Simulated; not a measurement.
# Zn3CdS4: candidate structures, part 4 of 4

2 trial structures of Zn3CdS4 are relaxed, then compared.

DFT PBE, scalar-relativistic, plane waves, PAW. Earlier steps stand in the parts before.

**8. Rough relaxation on the coarse mesh (candidate B)**

File input.yaml:

```yaml
crystal:
  lattice:
    - [4.7108755818, 0.0, 0.0]
    - [0.0, 4.7108755818, 0.0]
    - [0.0, 0.0, 7.1455815376]
  atoms:
    - { symbol: Zn, position: [0.5, 0.5, 0.2464253304] }
    - { symbol: Zn, position: [0.5, 0.5, 0.7535746696] }
    - { symbol: Zn, position: [0.0, 0.0, 0.0] }
    - { symbol: Cd, position: [0.0, 0.0, 0.5] }
    - { symbol: S, position: [0.0, 0.5, 0.242672078] }
    - { symbol: S, position: [0.5, 0.0, 0.242672078] }
    - { symbol: S, position: [0.0, 0.5, 0.757327922] }
    - { symbol: S, position: [0.5, 0.0, 0.757327922] }
basis:
  ecutwfc: 420
kpoints:
  mp_grid: { grid: [4, 4, 4] }
hamiltonian:
  xc: pbe
scf:
  occupations: { method: gaussian, width: 0.1 }
  lower_state_search: "off"
output:
  forces: true
  stress: true
  eigenvalues: true
relax:
  adjacent_minimum: "off"
  f_tol: 0.04
  max_steps: 70
  cell: { stress_tol: 0.4 }
```

On the command line:

```bash
$ dft run input.yaml --threads 1 --pin off --max-ram 2560MiB --backend cpu --events-out ev --progress --plain --runs-dir out
```

Standard output, cut to the lines that bear on the results:

```text
Warning: RAYON_NUM_THREADS=1 ignored (pool sized by the plan → 1); use --threads N
[...]
Pseudopotentials: kind: paw
Pseudopotential: Zn, paw, valence charge 12, recommended cutoff 420 eV (normal), Zn.paw
Pseudopotential: Cd, paw, valence charge 20, recommended cutoff 420 eV (normal), Cd.paw
Pseudopotential: S, paw, valence charge 6, recommended cutoff 420 eV (normal), S.paw
Functional definition: PBE
[...]
Crystal: 8 atoms, lattice volume = 158.577 Å³
[...]
    - [4.7108755818, 0.0, 0.0]
    - [0.0, 4.7108755818, 0.0]
    - [0.0, 0.0, 7.1455815376]
  atoms:
    - { symbol: Zn, position: [0.5, 0.5, 0.2464253304000001] }
    - { symbol: Zn, position: [0.5, 0.5, 0.7535746696000002] }
    - { symbol: Zn, position: [0.0, 0.0, 0.0] }
    - { symbol: Cd, position: [0.0, 0.0, 0.5000000000000001] }
    - { symbol: S, position: [0.0, 0.5, 0.24267207800000007] }
    - { symbol: S, position: [0.5, 0.0, 0.24267207800000007] }
    - { symbol: S, position: [0.0, 0.5, 0.7573279220000002] }
    - { symbol: S, position: [0.5, 0.0, 0.7573279220000002] }
```

Run time: 23 s. Hardware: 1 thread of Arm Neoverse V1, shared host; peak memory 0.45 GiB.

Step by step:

| step | E - E(step 1) (eV/cell) | largest force component (eV/Å) | pressure (GPa) | volume (Å³) |
| --- | --- | --- | --- | --- |
| 1 | 0.0000 | 0.0144 | -0.11 | 158.58 |
| 2 | 0.0000 | 0.0144 | -0.11 | 158.58 |

Step 1 is the start. Step 2 repeats the geometry before it on a plane-wave basis chosen anew for that cell, so its energy need not be comparable with the rows above.

|  | before | after | change |
| --- | --- | --- | --- |
| a (Å) | 4.711 | 4.711 | 0.0 % |
| b (Å) | 4.711 | 4.711 | 0.0 % |
| c (Å) | 7.146 | 7.146 | 0.0 % |
| volume (Å³/atom) | 19.82 | 19.82 | 0.0 % |
| shortest distance (Å) | 2.356 | 2.356 | 0.0 % |
| space group (0.01 Å) | P4/mmm | P4/mmm | same |

The run keeps the 16 symmetry operations of the start, so it could not have lowered the symmetry.

**9. The relaxation (candidate B)**

Changes to input.yaml since step 8:

```diff
@@ -17,3 +17,3 @@
 kpoints:
-  mp_grid: { grid: [4, 4, 4] }
+  mp_grid: { grid: [8, 8, 6] }
 hamiltonian:
@@ -22,3 +22,2 @@
   occupations: { method: gaussian, width: 0.1 }
-  lower_state_search: "off"
 output:
@@ -29,4 +28,4 @@
   adjacent_minimum: "off"
-  f_tol: 0.04
-  max_steps: 70
-  cell: { stress_tol: 0.4 }
+  f_tol: 0.01
+  max_steps: 80
+  cell: { stress_tol: 0.05 }
```

On the command line:

```bash
$ dft run input.yaml --threads 1 --pin off --max-ram 2560MiB --backend cpu --events-out ev --progress --plain --runs-dir out
```

Standard output:

```text
Warning: RAYON_NUM_THREADS=1 ignored (pool sized by the plan → 1); use --threads N
Engine: dft, aarch64-unknown-linux-gnu
Pseudopotentials: kind: paw
Pseudopotential: Zn, paw, valence charge 12, recommended cutoff 420 eV (normal), Zn.paw
Pseudopotential: Cd, paw, valence charge 20, recommended cutoff 420 eV (normal), Cd.paw
Pseudopotential: S, paw, valence charge 6, recommended cutoff 420 eV (normal), S.paw
Functional definition: PBE
  parameter kappa = 0.804
  parameter beta = 0.06672455060314922
  exchange = pbe_x(kappa = kappa, mu = beta*pi^2/3)
  correlation = pbe_c(beta = beta)
Crystal: 8 atoms, lattice volume = 158.577 Å³
Basis set: ecut = 420 eV, 3119 PW (Γ), exchange–correlation on 64×64×96 points (8 copies of the dense FFT grid, shifted against one another)
Bands: 48, of which v1, the nominal top of the filled ones, is band 40 counted from 1 (39 counted from 0)
Symmetry: 16 space group operations
Space group: P4/mmm (ITA 123), of the structure as read, at distance tolerance 5.4e-5 Å
k-points: 60 of 384
Non-local potential: Zn, projectors of the file, l = 0: 2, l = 1: 2, l = 2: 3, l = 3: 1
Non-local potential: Cd, projectors of the file, l = 0: 3, l = 1: 2, l = 2: 2, l = 3: 1
Non-local potential: S, projectors of the file, l = 0: 2, l = 1: 2, l = 2: 2
PAW form: soft (Blöchl's): semilocal exchange-correlation on the pseudo side does not see the compensation charge
PAW one-centre angular grid: Zn, 590 points (default); XC on 64 Gauss nodes
PAW one-centre angular grid: Cd, 590 points (default); XC on 64 Gauss nodes
PAW one-centre angular grid: S, 110 points (default); XC on 64 Gauss nodes
Initial density: superposition of atomic densities (neutral atoms: chi_scale 0, normalization atom), corrected by the library's trained network
Initial wavefunctions: pseudopotential atomic-orbital guess
Functional: x = pbe(κ = 0.804, μ = 0.2195149727645171), c = pbe(β = 0.06672455060314922)
SCF iter   1: F=—  HF=-21820.312681 eV  |F-HF|=—  |Δ(HF+E_count)|=         —  Δρ=3.24e-3  dr2=2.28e-2  ethr=1.77e-3  ⟨swp⟩=8.0  Hψ=11798  notcnv=0  defer=5
preconditioner: auto → Kerker (q_TF=auto, 2.434 Å⁻¹)  [metal: Δε(μ)=0.022 eV  Ē_g=9.699 eV  σ=0.100 eV  W_gap=0.12  n_scr=36 (ndim 8)  ℏωp=25.0 eV  f_vac=0.000  D(μ)=2.78/eV (n_scr^D=16)]
SCF iter   2: F=—  HF=-21820.309629 eV  |F-HF|=—  |Δ(HF+E_count)|=   3.05e-3  Δρ=1.82e-3  dr2=7.56e-3  ethr=2.84e-5  ⟨swp⟩=2.1  Hψ=4683  notcnv=0  defer=10
SCF iter   3: F=—  HF=-21820.308173 eV  |F-HF|=—  |Δ(HF+E_count)|=   1.46e-3  Δρ=1.11e-3  dr2=2.28e-3  ethr=9.45e-6  ⟨swp⟩=2.0  Hψ=4795  notcnv=0  defer=10
SCF iter   4: F=—  HF=-21820.307249 eV  |F-HF|=—  |Δ(HF+E_count)|=   9.24e-4  Δρ=3.21e-4  dr2=3.03e-4  ethr=2.85e-6  ⟨swp⟩=2.0  Hψ=4143  notcnv=0  defer=10
SCF iter   5: F=—  HF=-21820.307195 eV  |F-HF|=—  |Δ(HF+E_count)|=   5.41e-5  Δρ=1.45e-4  dr2=3.65e-5  ethr=3.78e-7  ⟨swp⟩=2.0  Hψ=4770  notcnv=0  defer=10
SCF iter   6: F=—  HF=-21820.307251 eV  |F-HF|=—  |Δ(HF+E_count)|=   5.59e-5  Δρ=6.90e-5  dr2=6.85e-6  ethr=4.56e-8  ⟨swp⟩=2.0  Hψ=4525  notcnv=0  defer=10
SCF iter   7: F=—  HF=-21820.307249 eV  |F-HF|=—  |Δ(HF+E_count)|=   1.76e-6  Δρ=3.78e-5  dr2=2.02e-6  ethr=8.57e-9  ⟨swp⟩=2.0  Hψ=4291  notcnv=0  defer=10
SCF iter   8: F=—  HF=-21820.307249 eV  |F-HF|=—  |Δ(HF+E_count)|=   8.18e-8  Δρ=1.42e-5  dr2=5.29e-7  ethr=2.53e-9  ⟨swp⟩=2.5  Hψ=4684  notcnv=0  defer=10
SCF iter   9: F=-21820.307249 eV  HF=-21820.307249 eV  |F-HF|=3.23e-8  |Δ(HF+E_count)|=   1.31e-7  Δρ=6.21e-6  dr2=9.75e-8  ethr=1.25e-10  ⟨swp⟩=7.6  Hψ=12856  notcnv=0
SCF 1 converged in 9 iterations: F = -21820.307249 eV  dr2 = 9.75e-8
relax step   1: F+E_penalty+E_count = -21820.30724878 eV  Δ(F+E_penalty+E_count) = +0.000e0 eV  max|allowed force component| = 5.379e-2 eV/Å  Δτ_max = 0.0000 Å  P = -0.189 GPa  Ω = 158.577 Å³  (9 SCF iters, dr2 threshold 1.00e-7 eV, accepted)
Crystal: 8 atoms, lattice volume = 156.710 Å³
Basis set: ecut = 420 eV, 3063 PW (Γ), exchange–correlation on 64×64×96 points (8 copies of the dense FFT grid, shifted against one another)
Initial density: handed on by an earlier stage of this run
Initial wavefunctions: those handed on with the density
iter 1 solved again at ethr=3.93e-6 eV; its pass at ethr=3.10e-3 eV (dr2=3.15e-3 eV) is discarded
SCF iter   1: F=—  HF=-21820.309645 eV  |F-HF|=—  |Δ(HF+E_count)|=         —  Δρ=1.81e-3  dr2=3.29e-3  ethr=3.93e-6  ⟨swp⟩=2.2  Hψ=15236  notcnv=0
preconditioner: auto → Kerker (q_TF=auto, 2.439 Å⁻¹)  [metal: Δε(μ)=0.012 eV  Ē_g=9.749 eV  σ=0.100 eV  W_gap=0.07  n_scr=36 (ndim 8)  ℏωp=25.2 eV  f_vac=0.001  D(μ)=3.06/eV (n_scr^D=16)]
SCF iter   2: F=—  HF=-21820.308911 eV  |F-HF|=—  |Δ(HF+E_count)|=   7.34e-4  Δρ=9.29e-4  dr2=9.31e-4  ethr=3.93e-6  ⟨swp⟩=2.0  Hψ=3538  notcnv=0
SCF iter   3: F=—  HF=-21820.308804 eV  |F-HF|=—  |Δ(HF+E_count)|=   1.07e-4  Δρ=3.40e-4  dr2=1.32e-4  ethr=1.16e-6  ⟨swp⟩=2.0  Hψ=4259  notcnv=0
SCF iter   4: F=—  HF=-21820.308701 eV  |F-HF|=—  |Δ(HF+E_count)|=   1.03e-4  Δρ=1.17e-4  dr2=2.34e-5  ethr=1.65e-7  ⟨swp⟩=2.0  Hψ=4460  notcnv=0
SCF iter   5: F=—  HF=-21820.308707 eV  |F-HF|=—  |Δ(HF+E_count)|=   6.57e-6  Δρ=3.19e-5  dr2=3.17e-6  ethr=2.93e-8  ⟨swp⟩=2.0  Hψ=4319  notcnv=0
SCF iter   6: F=-21820.308708 eV  HF=-21820.308708 eV  |F-HF|=1.23e-7  |Δ(HF+E_count)|=   4.67e-7  Δρ=1.40e-5  dr2=3.32e-7  ethr=1.00e-9  ⟨swp⟩=6.1  Hψ=12513  notcnv=0
SCF 2 converged in 6 iterations: F = -21820.308708 eV  dr2 = 3.32e-7
relax step   2: F+E_penalty+E_count = -21820.30870762 eV  Δ(F+E_penalty+E_count) = -1.459e-3 eV  max|allowed force component| = 8.623e-2 eV/Å  Δτ_max = 0.0354 Å  P = +0.151 GPa  Ω = 156.710 Å³  energy of the carried Pulay correction = +6.217e-4 eV  (6 SCF iters, dr2 threshold 8.00e-7 eV, accepted)
Crystal: 8 atoms, lattice volume = 157.205 Å³
Basis set: ecut = 420 eV, 3087 PW (Γ), exchange–correlation on 64×64×96 points (8 copies of the dense FFT grid, shifted against one another)
iter 1 solved again at ethr=7.77e-7 eV; its pass at ethr=3.10e-3 eV (dr2=6.21e-4 eV) is discarded
SCF iter   1: F=—  HF=-21820.312356 eV  |F-HF|=—  |Δ(HF+E_count)|=         —  Δρ=7.79e-4  dr2=5.80e-4  ethr=7.77e-7  ⟨swp⟩=2.5  Hψ=12790  notcnv=0
preconditioner: auto → Kerker (q_TF=auto, 2.438 Å⁻¹)  [metal: Δε(μ)=0.011 eV  Ē_g=9.733 eV  σ=0.100 eV  W_gap=0.06  n_scr=36 (ndim 8)  ℏωp=25.1 eV  f_vac=0.000  D(μ)=2.97/eV (n_scr^D=16)]
SCF iter   2: F=—  HF=-21820.312243 eV  |F-HF|=—  |Δ(HF+E_count)|=   1.13e-4  Δρ=4.03e-4  dr2=1.55e-4  ethr=7.25e-7  ⟨swp⟩=2.1  Hψ=3571  notcnv=0
SCF iter   3: F=—  HF=-21820.312231 eV  |F-HF|=—  |Δ(HF+E_count)|=   1.22e-5  Δρ=1.26e-4  dr2=1.79e-5  ethr=1.94e-7  ⟨swp⟩=2.0  Hψ=4409  notcnv=0
SCF iter   4: F=—  HF=-21820.312224 eV  |F-HF|=—  |Δ(HF+E_count)|=   6.98e-6  Δρ=4.98e-5  dr2=3.39e-6  ethr=2.23e-8  ⟨swp⟩=2.0  Hψ=4385  notcnv=0
SCF iter   5: F=—  HF=-21820.312226 eV  |F-HF|=—  |Δ(HF+E_count)|=   1.81e-6  Δρ=2.01e-5  dr2=8.11e-7  ethr=4.24e-9  ⟨swp⟩=2.0  Hψ=4322  notcnv=0
SCF iter   6: F=-21820.312226 eV  HF=-21820.312226 eV  |F-HF|=2.30e-7  |Δ(HF+E_count)|=   1.44e-7  Δρ=1.38e-5  dr2=2.78e-7  ethr=6.12e-10  ⟨swp⟩=5.5  Hψ=11647  notcnv=0
SCF 3 converged in 6 iterations: F = -21820.312226 eV  dr2 = 2.78e-7
relax step   3: F+E_penalty+E_count = -21820.31222587 eV  Δ(F+E_penalty+E_count) = -3.518e-3 eV  max|allowed force component| = 3.457e-2 eV/Å  Δτ_max = 0.0185 Å  P = +0.074 GPa  Ω = 157.205 Å³  energy of the carried Pulay correction = +4.561e-4 eV  (6 SCF iters, dr2 threshold 4.90e-7 eV, accepted)
[... 11 lines left out ...]
relax step   4: F+E_penalty+E_count = -21820.31302679 eV  Δ(F+E_penalty+E_count) = -8.009e-4 eV  max|allowed force component| = 2.196e-2 eV/Å  Δτ_max = 0.0146 Å  P = +0.006 GPa  Ω = 157.507 Å³  energy of the carried Pulay correction = +3.554e-4 eV  (7 SCF iters, dr2 threshold 7.47e-8 eV, accepted)
[... 11 lines left out ...]
relax step   5: F+E_penalty+E_count = -21820.31357769 eV  Δ(F+E_penalty+E_count) = -5.509e-4 eV  max|allowed force component| = 5.047e-4 eV/Å  Δτ_max = 0.0233 Å  P = +0.003 GPa  Ω = 157.507 Å³  energy of the carried Pulay correction = +3.554e-4 eV  (8 SCF iters, dr2 threshold 3.01e-8 eV, accepted)
Initial wavefunctions: pseudopotential atomic-orbital guess (no wavefunctions were taken with the density)
iter 1 solved again at ethr=8.26e-8 eV; its pass at ethr=3.10e-3 eV (dr2=6.61e-5 eV) is discarded
SCF iter   1: F=—  HF=-21820.313211 eV  |F-HF|=—  |Δ(HF+E_count)|=         —  Δρ=2.90e-5  dr2=1.00e-7  ethr=8.26e-8  ⟨swp⟩=3.0  Hψ=19246  notcnv=0
preconditioner: auto → Kerker (q_TF=auto, 2.437 Å⁻¹)  [metal: Δε(μ)=0.002 eV  Ē_g=9.733 eV  σ=0.100 eV  W_gap=0.01  n_scr=36 (ndim 8)  ℏωp=25.1 eV  f_vac=0.004  D(μ)=2.96/eV (n_scr^D=16)]
SCF iter   2: F=—  HF=-21820.313240 eV  |F-HF|=—  |Δ(HF+E_count)|=   2.90e-5  Δρ=2.05e-5  dr2=1.97e-7  ethr=1.25e-10  ⟨swp⟩=2.0  Hψ=5278  notcnv=0
SCF iter   3: F=—  HF=-21820.313243 eV  |F-HF|=—  |Δ(HF+E_count)|=   2.53e-6  Δρ=7.17e-6  dr2=1.77e-8  ethr=1.25e-10  ⟨swp⟩=2.0  Hψ=4277  notcnv=0
SCF iter   4: F=—  HF=-21820.313243 eV  |F-HF|=—  |Δ(HF+E_count)|=   6.14e-7  Δρ=1.15e-6  dr2=3.65e-9  ethr=2.21e-11  ⟨swp⟩=2.0  Hψ=4415  notcnv=0
SCF iter   5: F=—  HF=-21820.313243 eV  |F-HF|=—  |Δ(HF+E_count)|=   4.00e-9  Δρ=7.94e-7  dr2=2.07e-9  ethr=4.56e-12  ⟨swp⟩=2.0  Hψ=3837  notcnv=0
SCF iter   6: F=—  HF=-21820.313243 eV  |F-HF|=—  |Δ(HF+E_count)|=  8.00e-11  Δρ=5.68e-7  dr2=9.44e-10  ethr=2.59e-12  ⟨swp⟩=2.0  Hψ=4106  notcnv=0
SCF iter   7: F=—  HF=-21820.313243 eV  |F-HF|=—  |Δ(HF+E_count)|=  2.84e-10  Δρ=2.17e-7  dr2=2.29e-10  ethr=1.18e-12  ⟨swp⟩=2.6  Hψ=4718  notcnv=0
SCF iter   8: F=-21820.313243 eV  HF=-21820.313243 eV  |F-HF|=1.02e-10  |Δ(HF+E_count)|=  1.02e-10  Δρ=1.03e-7  dr2=1.44e-11  ethr=1.00e-12  ⟨swp⟩=2.9  Hψ=10108  notcnv=0
SCF 6 converged in 8 iterations: F = -21820.313243 eV  dr2 = 1.44e-11
relax step   6: F+E_penalty+E_count = -21820.31324345 eV  Δ(F+E_penalty+E_count) = +3.342e-4 eV  max|allowed force component| = 4.796e-4 eV/Å  Δτ_max = 0.0000 Å  P = +0.003 GPa  Ω = 157.507 Å³  stress off target by 3.90e-3 GPa  SCF on the basis re-selected at this cell (its energy is not comparable with the rows above)  (8 SCF iters)
basis re-selected at this cell: Δ(F+E_penalty+E_count) = +3.342e-4 eV, ΔP = +0.000 GPa vs the last step (what re-selecting the basis moved, of the pressure what is left beyond the Pulay correction that the steps carried, after the strain that the cell walked since its last selection, with what the two solves' SCF thresholds leave and, on support functions, any second-order correction that the steps lacked; it is no measure of the basis error at this ecutwfc). This SCF's stress stands 3.90e-3 GPa from its target on what of the cell is left free (relax.cell.stress_tol is 5.00e-2 GPa) and its largest allowed force component is 4.80e-4 eV/Å (relax.f_tol is 1.00e-2 eV/Å): within both
SCF converged after 8 iterations
Free energy (F): -21820.313243 eV
Harris-Foulkes:  -21820.313243 eV  (|F-HF|=1.02e-10)
Internal energy: -21820.298451 eV  (E = F + TS)
E sigma→0 (E₀):  -21820.305847 eV
Entropy (-TS):   -0.014792 eV (-1.849 meV/atom)
Fermi energy:    7.680007 eV
--- Per-component energies (eV) ---
  E_band       = -426.338356
  E_kinetic    = 1320.722690
  E_local      = -9592.550448  (includes V_loc(G=0)·N_el)
  E_nonlocal   = 1996.016383
  E_hartree    = 4165.806984
  E_xc         = -971.834526
  E_vxc        = -720.753523  (∫ρ·V_xc dr)
  E_paw        = -11974.232835  (= ΣΔE_a)
  E_vpaw       = -1761.386316  (= ΣTr[D̂ρ^β])
  E_aug_tail   = -0.001087  (compensation charges beyond the density's cutoff)
  E_ewald      = -6764.225612
  E_smearing   = -0.014792  (= −TS)
  E_closure    = -0.000000  (closes the sum)
  Σ components = -21820.313243   (vs F -21820.313243, Δ=0.00e0)
--- Forces (eV/Å), atoms counted from 1 ---
  atom   1  Zn    -0.00000000     0.00000000    -0.00020944
  atom   2  Zn     0.00000000    -0.00000000     0.00020944
  atom   3  Zn     0.00000000     0.00000000     0.00000000
  atom   4  Cd     0.00000000    -0.00000000     0.00000000
  atom   5  S      0.00000000     0.00000000    -0.00047960
  atom   6  S     -0.00000000    -0.00000000    -0.00047960
  atom   7  S     -0.00000000    -0.00000000     0.00047960
  atom   8  S      0.00000000     0.00000000     0.00047960
  max |Σ_I F_I| component: 8.67e-19 eV/Å
--- Stress (GPa, compression-positive) ---
        0.003904       0.000000       0.000000
        0.000000       0.003904       0.000000
        0.000000       0.000000       0.002652
  P = ⅓ Tr σ = 0.0035 GPa (0.035 kbar)
--- Band table (eV; the first three rows and the last of 60) ---
  k-point 0: bands = ["-94.5418", "-55.6148", "-55.6148", "-55.6091", "-5.9611", "-5.3501", "-4.2562", "-3.8115", "-0.5739", "-0.5739", "-0.4900", "-0.4459", "-0.4253", "0.5054", "0.5616", "0.5616", "0.6393", "0.6393", "0.6442", "0.6617", "0.7688", "0.9090", "0.9571", "0.9571", "0.9756", "1.0693", "1.1850", "1.3036", "2.2812", "2.9049", "2.9049", "3.8764", "3.8764", "5.7337", "6.0919", "6.1466", "6.3560", "6.3560", "7.1660", "7.1660", "7.5097", "7.6622", "8.2173", "10.4441", "10.9664", "10.9664", "10.9929", "12.2825"]
  k-point 1: bands = ["-94.5418", "-55.6148", "-55.6148", "-55.6091", "-5.9266", "-5.3963", "-4.2298", "-3.8450", "-0.5731", "-0.5731", "-0.4859", "-0.4382", "-0.4252", "0.5166", "0.5660", "0.5660", "0.6342", "0.6342", "0.6424", "0.6635", "0.7375", "0.9090", "0.9487", "0.9487", "0.9884", "1.0693", "1.1890", "1.3008", "2.4494", "2.9677", "2.9677", "3.8074", "3.8074", "5.4511", "5.8298", "6.3735", "6.3976", "6.3976", "7.0902", "7.0902", "7.5011", "7.8805", "7.9637", "10.2577", "11.1997", "11.1997", "11.3181", "12.6707"]
  k-point 2: bands = ["-94.5418", "-55.6148", "-55.6148", "-55.6091", "-5.8305", "-5.5152", "-4.1560", "-3.9329", "-0.5713", "-0.5713", "-0.4779", "-0.4251", "-0.4231", "0.5474", "0.5779", "0.5779", "0.6207", "0.6207", "0.6394", "0.6663", "0.6779", "0.9091", "0.9323", "0.9323", "1.0031", "1.0694", "1.1979", "1.2946", "2.9238", "3.1379", "3.1379", "3.6247", "3.6247", "4.5533", "6.0976", "6.5163", "6.5163", "6.5764", "6.9090", "6.9090", "7.1096", "7.5004", "8.4868", "9.7532", "11.8405", "11.8405", "12.2974", "13.4182"]
  k-point 59: bands = ["-94.5418", "-55.6148", "-55.6148", "-55.6091", "-4.6330", "-4.6330", "-4.4944", "-4.4944", "-0.6039", "-0.4695", "-0.4428", "-0.3739", "-0.3739", "-0.0678", "0.0925", "0.0994", "0.1007", "0.3256", "0.3951", "0.5426", "0.5426", "0.5485", "0.5485", "0.9023", "1.0231", "1.0316", "1.0814", "1.0814", "1.5661", "1.6863", "2.5254", "2.7255", "5.5298", "5.5298", "5.7246", "5.7246", "7.8034", "7.9387", "8.0673", "8.1150", "8.5345", "8.9231", "9.6910", "10.1961", "13.2001", "13.2001", "13.3283", "13.3283"]
--- Relaxed structure (5 steps of the walk, 5 accepted, 1 SCFs on fresh bases) ---
  F+E_penalty+E_count = -21820.31324345 eV   max|allowed force component| = 4.796e-4 eV/Å   (the final SCF, on the basis selected at the relaxed cell)
  cell:  # Å, volume = 157.5070 Å³
    - [4.713503577838641, 5.028630888285774e-34, 1.7809736403455097e-33]
    - [5.028630888285774e-34, 4.713503577838641, -3.1428943051786087e-35]
    - [1.6844200797618463e-33, -4.767225780378483e-35, 7.089442235796534]
  atoms:
    - { symbol: Zn, position: [0.49999999999999994, 0.49999999999999994, 0.23817154976388832] }
    - { symbol: Zn, position: [0.49999999999999994, 0.49999999999999994, 0.7618284502361115] }
    - { symbol: Zn, position: [2.8856391172804893e-33, -1.4652271553712025e-35, 6.06921727381006e-20] }
    - { symbol: Cd, position: [-6.898345373904481e-34, 9.621791401756398e-36, 0.4999999999999999] }
    - { symbol: S, position: [-4.119606398050444e-34, 0.49999999999999994, 0.24220178273174717] }
    - { symbol: S, position: [0.49999999999999994, 3.9924445650426485e-38, 0.24220178273174717] }
    - { symbol: S, position: [-1.9221648301797861e-34, 0.49999999999999994, 0.7577982172682526] }
    - { symbol: S, position: [0.49999999999999994, -5.988666847566231e-37, 0.7577982172682526] }
```

It took 3.6 min on 1 thread of Arm Neoverse V1, shared host; peak memory 0.62 GiB.

Step by step:

| step | energy from step 1 (eV/cell) | largest force component (eV/Å) | pressure (GPa) | volume (Å³) |
| --- | --- | --- | --- | --- |
| 1 | 0.0000 | 0.0538 | -0.19 | 158.58 |
| 2 | -0.0015 | 0.0862 | 0.15 | 156.71 |
| 3 | -0.0050 | 0.0346 | 0.07 | 157.20 |
| 4 | -0.0058 | 0.0220 | 0.01 | 157.51 |
| 5 | -0.0063 | 0.0005 | 0.00 | 157.51 |
| 6 | -0.0060 | 0.0005 | 0.00 | 157.51 |

Step 1 is the start. Step 6 repeats the geometry before it on a plane-wave basis chosen anew for that cell, so its energy need not be comparable with the rows above.

|  | before | after | change |
| --- | --- | --- | --- |
| a (Å) | 4.711 | 4.714 | +0.1 % |
| b (Å) | 4.711 | 4.714 | +0.1 % |
| c (Å) | 7.146 | 7.089 | -0.8 % |
| volume (Å³/atom) | 19.82 | 19.69 | -0.7 % |
| shortest distance (Å) | 2.356 | 2.357 | +0.1 % |
| space group (0.01 Å) | P4/mmm | P4/mmm | same |

The run keeps the 16 symmetry operations of the start, so it could not have lowered the symmetry.

**10. Ranking**

This closing draws on all 4 parts.

Formation energies count from the elements, computed with the same settings in runs not shown here.

| candidate | start | space group at the end | atoms | volume (Å³/atom) | energy above the lowest (meV/atom) | gap on the mesh (eV) | formation energy (eV/atom) |
| --- | --- | --- | --- | --- | --- | --- | --- |
| A | structure listed in a database for this formula (P-43m, No. 215) | P-43m | 8 | 21.52 | 0.0 | 1.68 | -0.766 |
| B | RbZn4As3 type (P4/mmm, No. 123) | P4/mmm | 8 | 19.69 | 700.4 | 0.00 | -0.066 |

**Reading.** The lowest is A, in P-43m; B follows 700 meV/atom higher. Other structures, not tried here, may lie lower. With -0.77 eV/atom the lowest lies under the elements, which doesn't yet make it stable against other compounds of them. The final runs have no spin polarisation, so a magnetic state may lie lower.

These are semilocal Kohn-Sham gaps, which aren't the measured quantity. Such gaps usually fall short of the measured ones.
